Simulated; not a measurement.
# MgTiF4: magnetic states, part 4 of 4

This session on MgTiF4 sets out to find which magnetic order is lowest.

DFT PBE, scalar-relativistic, plane waves, PAW for the base; runs at other levels say so in their headings and inputs. The steps go on from the part before. Steps at another level of theory say so in their titles or inputs.

## (7) Start: ferromagnetic, with U = 5 eV

input.yaml

```yaml
crystal:
  lattice:
    - [3.603038, 0.0, 0.0]
    - [0.0, 3.603038, 0.0]
    - [0.0, 0.0, 5.113374]
  atoms:
    - { symbol: Mg, position: [0.0, 0.0, 0.5] }
    - { symbol: Ti, position: [0.5, 0.5, 0.0], spin: 1.0 }
    - { symbol: F, position: [0.5, 0.0, 0.255209] }
    - { symbol: F, position: [0.5, 0.0, 0.744791] }
    - { symbol: F, position: [0.0, 0.5, 0.744791] }
    - { symbol: F, position: [0.0, 0.5, 0.255209] }
basis:
  ecutwfc: 420
kpoints:
  mp_grid: { grid: [10, 10, 8] }
hamiltonian:
  xc: pbe
  hubbard: { sites: [{ species: Ti, l: d, u_eff: 5.0 }] }
scf:
  occupations: { method: gaussian, width: 0.05 }
output:
  forces: true
  stress: true
  eigenvalues: true
  populations: true
magnetization:
  spin_polarized: true
```

Command:

```
> dft run input.yaml --threads 1 --pin off --max-ram 2560MiB --backend cpu --events-out ev --progress --plain --runs-dir out
```

The program printed:

```text
Warning: RAYON_NUM_THREADS=1 ignored (pool sized by the plan → 1); use --threads N
Mg: projections on atomic orbitals take those of the free atom [He] 2s2 2p6 3s2, of charge +0.00 (hamiltonian.pseudopotentials.projection_atoms); the dataset's partial waves leave at most 2.0e-8 of an orbital's norm unspanned inside its sphere
Ti: projections on atomic orbitals take those of the free atom [Ne] 3s2 3p6 3d2 4s2, of charge +0.00 (hamiltonian.pseudopotentials.projection_atoms); the dataset's partial waves leave at most 4.1e-7 of an orbital's norm unspanned inside its sphere
F: projections on atomic orbitals take those of the free atom [He] 2s2 2p5, of charge +0.00 (hamiltonian.pseudopotentials.projection_atoms); the dataset's partial waves leave at most 1.6e-8 of an orbital's norm unspanned inside its sphere
Engine: dft, aarch64-unknown-linux-gnu
Pseudopotentials: kind: paw
Pseudopotential: Mg, paw, valence charge 10, recommended cutoff 420 eV (normal), Mg.paw
Pseudopotential: Ti, paw, valence charge 12, recommended cutoff 420 eV (normal), Ti.paw
Pseudopotential: F, paw, valence charge 7, recommended cutoff 420 eV (normal), F.paw
Functional definition: PBE
  parameter kappa = 0.804
  parameter beta = 0.06672455060314922
  exchange = pbe_x(kappa = kappa, mu = beta*pi^2/3)
  correlation = pbe_c(beta = beta)
Crystal: 6 atoms, lattice volume = 66.381 Å³
Basis set: ecut = 420 eV, 1281 PW (Γ), exchange–correlation on 50×50×72 points (8 copies of the dense FFT grid, shifted against one another)
Bands: 32, of which v1, the nominal top of the filled ones, is band 25 counted from 1 (24 counted from 0)
Symmetry: 16 space group operations
Space group: P4/mmm (ITA 123), of the structure as read, at distance tolerance 4.0e-5 Å
Magnetic group: BNS 123.339 (UNI 999), of the structure as read, at distance tolerance 4.0e-5 Å
k-points: 105 of 800
Non-local potential: Mg, projectors of the file, l = 0: 3, l = 1: 2, l = 2: 1
Non-local potential: Ti, projectors of the file, l = 0: 3, l = 1: 2, l = 2: 3, l = 3: 1
Non-local potential: F, projectors of the file, l = 0: 2, l = 1: 2, l = 2: 1
PAW form: soft (Blöchl's): semilocal exchange-correlation on the pseudo side does not see the compensation charge
PAW one-centre angular grid: Mg, 110 points (default); XC on 64 Gauss nodes
PAW one-centre angular grid: Ti, 590 points (default); XC on 64 Gauss nodes
PAW one-centre angular grid: F, 110 points (default); XC on 64 Gauss nodes
Initial density: superposition of atomic densities (chi_scale 0.1, normalization cell, long waves kept (reshape's long-wave potential 0.04 eV rms))
Starting moments: Σ|m| = 1 μB on 1 of 6 sites
Initial wavefunctions: pseudopotential atomic-orbital guess
Functional: x = pbe(κ = 0.804, μ = 0.2195149727645171), c = pbe(β = 0.06672455060314922)
SCF iter   1: F=—  HF=-7665.291720 eV  |F-HF|=—  |Δ(HF+E_count)|=         —  Δρ=1.42e-1 (↑1.42e-1 ↓7.00e-2)  dr2=3.03e1  dr2_m=1.44e0  M=2.000 μB ∫|m|=2.524 μB  β_m=1.00  ethr=3.10e-3  ⟨swp⟩=5.9  Hψ=25903  notcnv=0
preconditioner: auto → Resta (q_TF=auto, 2.602 Å⁻¹)  ε∞=5.9  [insulator: Δε(μ)=0.430 eV  Ē_g=12.018 eV  σ=0.050 eV  W_gap=1.00  n_scr=20 (ndim 8)  ℏωp=26.6 eV  f_vac=0.005  D(μ)=0.00/eV (n_scr^D=0)  ε∞_Penn≈5.9]
spin=Collinear: Resta preconditioning applied to the charge; magnetization (m = ρ↑ − ρ↓) channel mixes plain (no charge-response kernel on spin).
SCF iter   2: F=—  HF=-7661.527332 eV  |F-HF|=—  |Δ(HF+E_count)|=    3.76e0  Δρ=3.80e-2 (↑3.80e-2 ↓3.45e-2)  dr2=3.24e0  dr2_m=7.33e-2  M=2.000 μB ∫|m|=2.186 μB  β_m=0.30  ethr=3.10e-3  ⟨swp⟩=3.0  Hψ=15501  notcnv=0  defer=407
SCF iter   3: F=—  HF=-7661.887615 eV  |F-HF|=—  |Δ(HF+E_count)|=   3.60e-1  Δρ=2.54e-2 (↑2.54e-2 ↓2.13e-2)  dr2=1.08e0  dr2_m=6.37e-2  M=2.000 μB ∫|m|=2.110 μB  β_m=0.30  ethr=3.10e-3  ⟨swp⟩=2.8  Hψ=10056  notcnv=0  defer=405
SCF iter   4: F=—  HF=-7662.190895 eV  |F-HF|=—  |Δ(HF+E_count)|=   3.03e-1  Δρ=1.76e-2 (↑1.76e-2 ↓7.34e-3)  dr2=1.14e-1  dr2_m=6.85e-2  M=2.000 μB ∫|m|=2.057 μB  β_m=0.30  ethr=2.16e-3  ⟨swp⟩=3.2  Hψ=15490  notcnv=0  defer=368
SCF iter   5: F=—  HF=-7662.439655 eV  |F-HF|=—  |Δ(HF+E_count)|=   2.49e-1  Δρ=9.01e-3 (↑9.01e-3 ↓6.12e-3)  dr2=2.45e-2  dr2_m=2.85e-2  M=2.000 μB ∫|m|=2.053 μB  β_m=1.00  ethr=2.28e-4  ⟨swp⟩=2.9  Hψ=14055  notcnv=0  defer=350
SCF iter   6: F=—  HF=-7662.596043 eV  |F-HF|=—  |Δ(HF+E_count)|=   1.56e-1  Δρ=1.98e-3 (↑1.73e-3 ↓1.98e-3)  dr2=4.91e-3  dr2_m=8.49e-5  M=2.000 μB ∫|m|=2.046 μB  β_m=1.00  ethr=4.90e-5  ⟨swp⟩=2.5  Hψ=14039  notcnv=0  defer=350
SCF iter   7: F=—  HF=-7662.657026 eV  |F-HF|=—  |Δ(HF+E_count)|=   6.10e-2  Δρ=9.88e-4 (↑9.88e-4 ↓7.71e-4)  dr2=1.48e-3  dr2_m=2.65e-5  M=2.000 μB ∫|m|=2.040 μB  β_m=0.30  ethr=9.82e-6  ⟨swp⟩=2.0  Hψ=12547  notcnv=0  defer=350
SCF iter   8: F=—  HF=-7662.687104 eV  |F-HF|=—  |Δ(HF+E_count)|=   3.01e-2  Δρ=6.92e-4 (↑6.92e-4 ↓4.04e-4)  dr2=6.55e-4  dr2_m=3.09e-5  M=2.000 μB ∫|m|=2.037 μB  β_m=0.30  ethr=2.97e-6  ⟨swp⟩=2.0  Hψ=11655  notcnv=0  defer=350
SCF iter   9: F=—  HF=-7662.701867 eV  |F-HF|=—  |Δ(HF+E_count)|=   1.48e-2  Δρ=3.67e-4 (↑3.67e-4 ↓2.58e-4)  dr2=5.49e-5  dr2_m=2.82e-5  M=2.000 μB ∫|m|=2.035 μB  β_m=1.00  ethr=1.31e-6  ⟨swp⟩=2.1  Hψ=10933  notcnv=0  defer=351
SCF iter  10: F=—  HF=-7662.709144 eV  |F-HF|=—  |Δ(HF+E_count)|=   7.28e-3  Δρ=1.23e-4 (↑1.23e-4 ↓4.86e-5)  dr2=8.28e-6  dr2_m=3.00e-6  M=2.000 μB ∫|m|=2.033 μB  β_m=1.00  ethr=1.10e-7  ⟨swp⟩=2.4  Hψ=11824  notcnv=0  defer=350
SCF iter  11: F=—  HF=-7662.712771 eV  |F-HF|=—  |Δ(HF+E_count)|=   3.63e-3  Δρ=9.02e-5 (↑9.02e-5 ↓4.50e-5)  dr2=9.01e-6  dr2_m=1.04e-6  M=2.000 μB ∫|m|=2.032 μB  β_m=0.30  ethr=1.66e-8  ⟨swp⟩=2.2  Hψ=11483  notcnv=0  defer=350
Mixer restart at iter 11: flushing history
spin-set hold released at iteration 11 (site moments contracting): the magnetisation degrees of freedom join the quasi-Newton model from the next iteration; the mixer history was flushed
SCF iter  12: F=—  HF=-7662.714595 eV  |F-HF|=—  |Δ(HF+E_count)|=   1.82e-3  Δρ=1.02e-4 (↑1.02e-4 ↓4.04e-5)  dr2=1.14e-5  dr2_m=1.68e-6  M=2.000 μB ∫|m|=2.031 μB  β_m=0.65  ethr=1.66e-8  ⟨swp⟩=2.2  Hψ=10997  notcnv=0  defer=350
SCF iter  13: F=—  HF=-7662.716410 eV  |F-HF|=—  |Δ(HF+E_count)|=   1.82e-3  Δρ=6.18e-5 (↑4.42e-5 ↓6.18e-5)  dr2=4.51e-6  dr2_m=1.00e-6  M=2.000 μB ∫|m|=2.029 μB  β_m=0.79  ethr=1.66e-8  ⟨swp⟩=2.5  Hψ=11599  notcnv=0  defer=350
SCF iter  14: F=—  HF=-7662.716410 eV  |F-HF|=—  |Δ(HF+E_count)|=   2.88e-7  Δρ=3.01e-5 (↑3.01e-5 ↓1.01e-5)  dr2=1.30e-6  dr2_m=1.35e-7  M=2.000 μB ∫|m|=2.029 μB  β_m=0.90  ethr=9.02e-9  ⟨swp⟩=2.1  Hψ=9952  notcnv=0  defer=350
SCF iter  15: F=—  HF=-7662.716410 eV  |F-HF|=—  |Δ(HF+E_count)|=   9.11e-8  Δρ=1.68e-5 (↑1.41e-5 ↓1.68e-5)  dr2=3.78e-7  dr2_m=2.76e-9  M=2.000 μB ∫|m|=2.029 μB  β_m=0.77  ethr=2.60e-9  ⟨swp⟩=2.0  Hψ=9563  notcnv=0  defer=350
SCF iter  16: F=-7662.716410 eV  HF=-7662.716410 eV  |F-HF|=7.47e-9  |Δ(HF+E_count)|=   8.40e-8  Δρ=2.24e-6 (↑2.24e-6 ↓2.23e-6)  dr2=1.51e-8  dr2_m=6.27e-10  M=2.000 μB ∫|m|=2.029 μB  ethr=2.00e-10  ⟨swp⟩=9.0  Hψ=30432  notcnv=0
SCF 1 converged in 16 iterations: F = -7662.716410 eV  dr2 = 1.51e-8
Symmetry: 4 space group operations
k-points: 252 of 800
Initial density: read from a saved state, or passed on in memory by an earlier SCF of this step, an earlier step, the calling program or the single point that the run made first
Starting moments: Σ|m| = 1 μB on 1 of 6 sites; this step starts from the density that it was given
Initial wavefunctions: those read from a saved state, or passed on in memory by an earlier step or the calling program
iter 1 solved again at ethr=3.02e-11 eV; its pass at ethr=2.00e-6 eV (dr2=1.51e-8 eV) is discarded
SCF iter   1: F=—  HF=-7662.716410 eV  |F-HF|=—  |Δ(HF+E_count)|=         —  Δρ=2.24e-6 (↑2.24e-6 ↓2.23e-6)  dr2=1.51e-8  dr2_m=6.26e-10  M=2.000 μB ∫|m|=2.029 μB  ethr=3.02e-11  ⟨swp⟩=1.0  Hψ=75260  notcnv=0
preconditioner: auto → Resta (q_TF=auto, 2.602 Å⁻¹)  ε∞=3.7  [insulator: Δε(μ)=2.978 eV  Ē_g=16.232 eV  σ=0.050 eV  W_gap=1.00  n_scr=20 (ndim 8)  ℏωp=26.6 eV  f_vac=0.078  D(μ)=0.00/eV (n_scr^D=0)  ε∞_Penn≈3.7]
spin=Collinear: Resta preconditioning applied to the charge; magnetization (m = ρ↑ − ρ↓) channel mixes plain (no charge-response kernel on spin).
SCF iter   2: F=-7662.716410 eV  HF=-7662.716410 eV  |F-HF|=3.40e-9  |Δ(HF+E_count)|=   1.31e-8  Δρ=9.84e-7 (↑9.84e-7 ↓6.68e-7)  dr2=4.33e-9  dr2_m=5.14e-11  M=2.000 μB ∫|m|=2.029 μB  ethr=3.02e-11  ⟨swp⟩=1.0  Hψ=58436  notcnv=0
SCF 2 converged in 2 iterations: F = -7662.716410 eV  dr2 = 4.33e-9
Symmetry: 8 space group operations
k-points: 135 of 800
iter 1 solved again at ethr=3.02e-11 eV; its pass at ethr=2.00e-6 eV (dr2=1.51e-8 eV) is discarded
SCF iter   1: F=—  HF=-7662.716410 eV  |F-HF|=—  |Δ(HF+E_count)|=         —  Δρ=2.24e-6 (↑2.24e-6 ↓2.23e-6)  dr2=1.51e-8  dr2_m=6.26e-10  M=2.000 μB ∫|m|=2.029 μB  ethr=3.02e-11  ⟨swp⟩=1.0  Hψ=40303  notcnv=0
spin=Collinear: Resta preconditioning applied to the charge; magnetization (m = ρ↑ − ρ↓) channel mixes plain (no charge-response kernel on spin).
SCF iter   2: F=—  HF=-7662.716410 eV  |F-HF|=—  |Δ(HF+E_count)|=   2.67e-8  Δρ=4.70e-6 (↑4.70e-6 ↓4.37e-6)  dr2=4.90e-8  dr2_m=2.29e-10  M=2.000 μB ∫|m|=2.029 μB  ethr=2.00e-10  ⟨swp⟩=1.0  Hψ=27739  notcnv=0
SCF iter   3: F=-7662.716410 eV  HF=-7662.716410 eV  |F-HF|=4.94e-10  |Δ(HF+E_count)|=   1.49e-8  Δρ=6.49e-7 (↑6.49e-7 ↓5.73e-7)  dr2=6.07e-10  dr2_m=1.58e-11  M=2.000 μB ∫|m|=2.029 μB  ethr=1.05e-10  ⟨swp⟩=1.0  Hψ=18512  notcnv=0
an SCF along what the orbitals of the run's state read of its open shells (or to have them read: on a GPU, or by another smearing), with 8 of the crystal's symmetry operations given up (135 k-points in place of 105), reached no lower state that the run goes on to. This is no proof of a minimum
SCF converged after 16 iterations
Magnetization: 2.0000 μB (26.0000 up, 24.0000 down)
Absolute magnetization: 2.0280 μB (∫|ρ↑−ρ↓|, with the PAW one-centre terms)
Spin contamination: 0.0020 ħ² per cell (⟨S²⟩ above its minimum at these occupations)
Per-site moments (μB) at R_I (Å): [(0.0018415227787020342, 0.9048940830250328), (1.4664094009608073, 0.9176100345227739), (0.0065426296252328285, 0.9048940830250328), (0.006542629625232771, 0.9048940830250328), (0.006542629625232574, 0.9048940830250328), (0.00654262962523263, 0.9048940830250328)]
Free energy (F): -7662.716410 eV
Harris-Foulkes:  -7662.716410 eV  (|F-HF|=7.47e-9)
Internal energy: -7662.716410 eV  (E = F + TS)
E sigma→0 (E₀):  -7662.716410 eV
Fermi energy:    9.234236 eV
--- Per-component energies (eV) ---
  E_band       = -622.777542
  E_kinetic    = 1180.792673
  E_local      = -4460.501026  (includes V_loc(G=0)·N_el)
  E_nonlocal   = 402.798527
  E_hartree    = 1648.708489
  E_xc         = -447.118308
  E_vxc        = -570.272188  (∫ρ·V_xc dr)
  E_hubbard    = 1.146085  (on-site DFT+U / exact-exchange correction)
  E_vhub       = -3.915357  (the Hubbard potential's part of the band-sum identity)
  E_paw        = -2146.493026  (= ΣΔE_a)
  E_vpaw       = -469.103226  (= ΣTr[D̂ρ^β])
  E_aug_tail   = 0.008515  (compensation charges beyond the density's cutoff)
  E_ewald      = -3842.058339
  E_smearing   = -0.000000  (= −TS)
  E_closure    = -0.000000  (closes the sum)
  Σ components = -7662.716410   (vs F -7662.716410, Δ=0.00e0)
--- Forces (eV/Å), atoms counted from 1 ---
  atom   1  Mg     0.00000000     0.00000000     0.00000000
  atom   2  Ti     0.00000000    -0.00000000    -0.00000000
  atom   3  F     -0.00000000     0.00000000     0.38969584
  atom   4  F      0.00000000     0.00000000    -0.38969584
  atom   5  F      0.00000000     0.00000000    -0.38969584
  atom   6  F     -0.00000000     0.00000000     0.38969584
  max |Σ_I F_I| component: 4.34e-19 eV/Å
--- Stress (GPa, compression-positive) ---
        3.602446       0.000000       0.000000
        0.000000       3.602446       0.000000
        0.000000       0.000000       3.544133
  P = ⅓ Tr σ = 3.5830 GPa (35.830 kbar)
--- Band table (eV; the first three rows and the last of 210) ---
  k-point 0 ↑: bands = ["-67.5589", "-47.9709", "-34.3200", "-34.3091", "-34.3091", "-24.3523", "-24.2815", "-24.2815", "-16.4831", "-15.7493", "-15.3910", "-14.9843", "0.1575", "1.5660", "1.5660", "1.8604", "1.8604", "1.8626", "3.8527", "3.8774", "3.8774", "4.0143", "4.0143", "4.3767", "7.2328", "7.4266", "10.7228", "13.6695", "14.2035", "14.2035", "16.6632", "17.0893"]
  k-point 1 ↑: bands = ["-67.5589", "-47.9710", "-34.3200", "-34.3091", "-34.3091", "-24.3527", "-24.2815", "-24.2815", "-16.4567", "-15.7791", "-15.3776", "-15.0002", "0.2686", "1.5591", "1.5591", "1.8684", "1.8684", "1.9468", "3.6525", "3.8750", "3.8750", "4.0165", "4.0165", "4.2639", "7.2746", "7.4272", "10.8938", "13.6966", "14.1867", "14.1867", "15.8391", "17.1842"]
  k-point 2 ↑: bands = ["-67.5588", "-47.9712", "-34.3201", "-34.3090", "-34.3090", "-24.3536", "-24.2815", "-24.2815", "-16.3812", "-15.8630", "-15.3393", "-15.0443", "0.5922", "1.5435", "1.5435", "1.8863", "1.8863", "2.1894", "3.1329", "3.8681", "3.8681", "3.9553", "4.0234", "4.0234", "7.3635", "7.4289", "11.3630", "13.7605", "14.1468", "14.1468", "14.7873", "17.2074"]
  k-point 104 ↓: bands = ["-67.5568", "-46.3295", "-34.3155", "-34.3136", "-34.3136", "-22.7843", "-22.7843", "-22.6635", "-15.6419", "-15.6419", "-15.4551", "-15.4551", "0.7125", "0.9788", "1.2105", "1.2575", "2.4593", "2.4593", "2.9838", "2.9838", "4.0577", "4.2236", "4.2308", "4.3372", "14.1439", "14.2486", "14.2486", "14.8434", "15.1036", "16.5143", "16.5452", "18.4700"]
Occupation matrices written to <dir>
--- Löwdin populations: 6 sites ---
  site symbol       q [e]    m [muB]
     0     Mg      8.3613     0.0037
     1     Ti     10.8045     1.9801
     2      F      7.6647     0.0017
     3      F      7.6647     0.0017
     4      F      7.6647     0.0017
     5      F      7.6647     0.0017
  spilling = 0.003512 (of n_electrons = 50.000000)
```

Wall time 5 min (1 thread of Arm Neoverse N1, shared host); peak memory 1.5 GiB.

This run gives -1277.1194 eV/atom at zero smearing, pressure 3.58 GPa, largest force 0.390 eV/Å and a gap of 2.98 eV on the mesh. Site moments in spheres: Ti +1.47 μB; cell moment 2.00 μB.

## (8) Summary of results

This closing draws on all 4 parts.

```
                   quantity                                                           value
lowest state after relaxing                 ferromagnetic; moments Ti +1.44 μB; gap 0.24 eV
ferromagnetic with U = 3 eV  pressure 2.2 GPa, gap on the mesh 1.87 eV, moments Ti +1.46 μB
ferromagnetic with U = 5 eV  pressure 3.6 GPa, gap on the mesh 2.98 eV, moments Ti +1.47 μB
```

In words: The lowest state after relaxing is ferromagnetic, with site moments Ti +1.44 μB; the best non-magnetic state lies 141 meV/atom higher. The magnetic cell is +2.3 % in volume against the non-magnetic one. Only these starts were tried, so a lower state is not ruled out. Other magnetic orders or occupations could lie lower; they were not searched in full. 
